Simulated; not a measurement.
# The first electron to leave Ge⁹⁺

Aim: remove one electron from each of the outer sub-shells of Ge⁹⁺ ([Ar] 3d5) in turn, let the ion relax, and find the cheapest removal. The parent's configuration is the lowest that an earlier search found at this level.

Program: a radial shooting solver on a logarithmic mesh, Libxc functionals. Level of theory: scalar-relativistic Kohn-Sham, r2SCAN, spin-polarised, spherical densities, finite nucleus; open shells are filled with parallel spins first. These are calculated values, not measurements, unless marked.

1 further run of the same task is left out (set aside as unsound or not needed).

## Step 1: What is computed

* element: germanium (Z = 32)
* charge: +9
* electrons: 23
* configuration: [Ar] 3d5
* nuclear rms radius: 4.0742 fm

Outer shells as boxes (Hund's rule):

Ge⁹⁺
```
[Ar] core
3d [↑ ][↑ ][↑ ][↑ ][↑ ]
```

In the logs a row gives level, spin channel, occupation and eigenvalue; Etot, Ekin, Encl (electron-nucleus), Eh (Hartree) and Exc are energies, all in hartree; err is the last residual, it the number of iterations.

## Step 2: The parent, Ge⁹⁺

From an earlier run at this level the parent has E = -2068.298300 hartree and these outer levels (eV):

```
  level  occupation  energy (eV)
  2p up           3      -1437.2
2p down           3      -1431.5
  3s up           1      -382.19
3s down           1      -370.54
  3p up           3      -326.16
3p down           3      -314.30
  3d up           5      -235.98
3d down           0      -222.90
```

## Step 3: Remove 3d: [Ar] 3d4

The run's settings:

```text
Z 32
configuration [Ar] 3d4
relativity scalar-relativistic
functional r2scan,r2scan
spin polarised
nucleus finite rms 4.0742 fm
c 137.035999084
```

The program printed:

```text
1s      1   1.0000        -413.78080479
2s      1   1.0000         -60.93035321
2p      1   3.0000         -54.42382522
3s      1   1.0000         -15.33914436
3p      1   3.0000         -13.27272624
3d      1   4.0000          -9.97639432
1s      2   1.0000        -413.78144834
2s      2   1.0000         -60.68917295
2p      2   3.0000         -54.24378791
3s      2   1.0000         -14.97720091
3p      2   3.0000         -12.90307417
3d      2   0.0000          -9.56239177
Etot -2058.979780774521
Ekin 2097.5715148958966
Encl -4747.297074519471
Eh 662.2910504752736
Exc -71.54527162622017
err 1.7025239364289936e-06
it 12
```

E − E(parent) = 253.57 eV.

## Step 4: Remove 3p: [Ne] 3s2 3p5 3d5

Settings, as their differences from step 3:

```diff
@@ -1,3 +1,3 @@
 Z 32
-configuration [Ar] 3d4
+configuration [Ne] 3s2 3p5 3d5
 relativity scalar-relativistic
```

The program printed:

```text
1s      1   1.0000        -413.93722793
2s      1   1.0000         -60.91531122
2p      1   3.0000         -54.42580656
3s      1   1.0000         -15.39380374
3p      1   3.0000         -13.32969066
3d      1   5.0000         -10.02052134
1s      2   1.0000        -413.89391552
2s      2   1.0000         -60.60587121
2p      2   3.0000         -54.16710784
3s      2   1.0000         -14.81476844
3p      2   2.0000         -12.74187880
3d      2   0.0000          -9.39833609
Etot -2056.1556536558855
Ekin 2094.6552045305853
Encl -4741.624351176146
Eh 662.6550995314157
Exc -71.8416065417407
err 1.4401533401026444e-06
it 12
```

E − E(parent) = 330.42 eV.

## Step 5: Remove 3s: [Ne] 3s1 3p6 3d5

Settings, as their differences from step 4:

```diff
@@ -1,3 +1,3 @@
 Z 32
-configuration [Ne] 3s2 3p5 3d5
+configuration [Ne] 3s1 3p6 3d5
 relativity scalar-relativistic
```

The program printed:

```text
1s      1   1.0000        -413.91587314
2s      1   1.0000         -60.91550034
2p      1   3.0000         -54.41432036
3s      1   1.0000         -15.40168039
3p      1   3.0000         -13.33545496
3d      1   5.0000         -10.02732065
1s      2   1.0000        -413.88314915
2s      2   1.0000         -60.60029148
2p      2   3.0000         -54.16798622
3s      2   0.0000         -14.81207344
3p      2   3.0000         -12.74513841
3d      2   0.0000          -9.41022780
Etot -2054.0857105581936
Ekin 2092.3750280052213
Encl -4737.4311272910845
Eh 662.6836519857063
Exc -71.71326325803682
err 1.4890805548835592e-06
it 12
```

E − E(parent) = 386.74 eV.

## Step 6: Remove 2p: [He] 2s2 2p5 3s2 3p6 3d5

Settings, as their differences from step 5:

```diff
@@ -1,3 +1,3 @@
 Z 32
-configuration [Ne] 3s1 3p6 3d5
+configuration [He] 2s2 2p5 3s2 3p6 3d5
 relativity scalar-relativistic
```

The program printed:

```text
1s      1   1.0000        -417.30705754
2s      1   1.0000         -62.78502380
2p      1   3.0000         -56.59259036
3s      1   1.0000         -15.65798651
3p      1   3.0000         -13.61775128
3d      1   5.0000         -10.32472860
1s      2   1.0000        -417.04311496
2s      2   1.0000         -62.06422148
2p      2   2.0000         -55.86734924
3s      2   1.0000         -15.19157392
3p      2   3.0000         -13.12480584
3d      2   0.0000          -9.75304558
Etot -2014.0874462399315
Ekin 2052.1992675231154
Encl -4633.954574386533
Eh 637.157043733811
Exc -69.4891831103251
err 1.8814945965052325e-06
it 12
```

E − E(parent) = 1475.2 eV.

## Step 7: What came out

```csv
case,final configuration,Δ-SCF (eV),−ε of the level emptied (eV)
remove 3d,[Ar] 3d4,253.57,235.98
remove 3p,[Ne] 3s2 3p5 3d5,330.42,314.30
remove 3s,[Ne] 3s1 3p6 3d5,386.74,370.54
remove 2p,[He] 2s2 2p5 3s2 3p6 3d5,1475.2,1431.5
```

**Reading.** The 3d electron leaves first, at 253.57 eV; the next cheapest, 3p, costs 330.42 eV. 3d is also the highest occupied level of the parent. NIST lists 252 eV (theoretical), between the same two configurations. Open shells are spherical and high-spin; term and fine-structure splittings are not resolved.

Cost: 5 timed runs behind this took 0.15 to 0.16 s of wall time each (median 0.16 s), on one thread (processor not recorded).
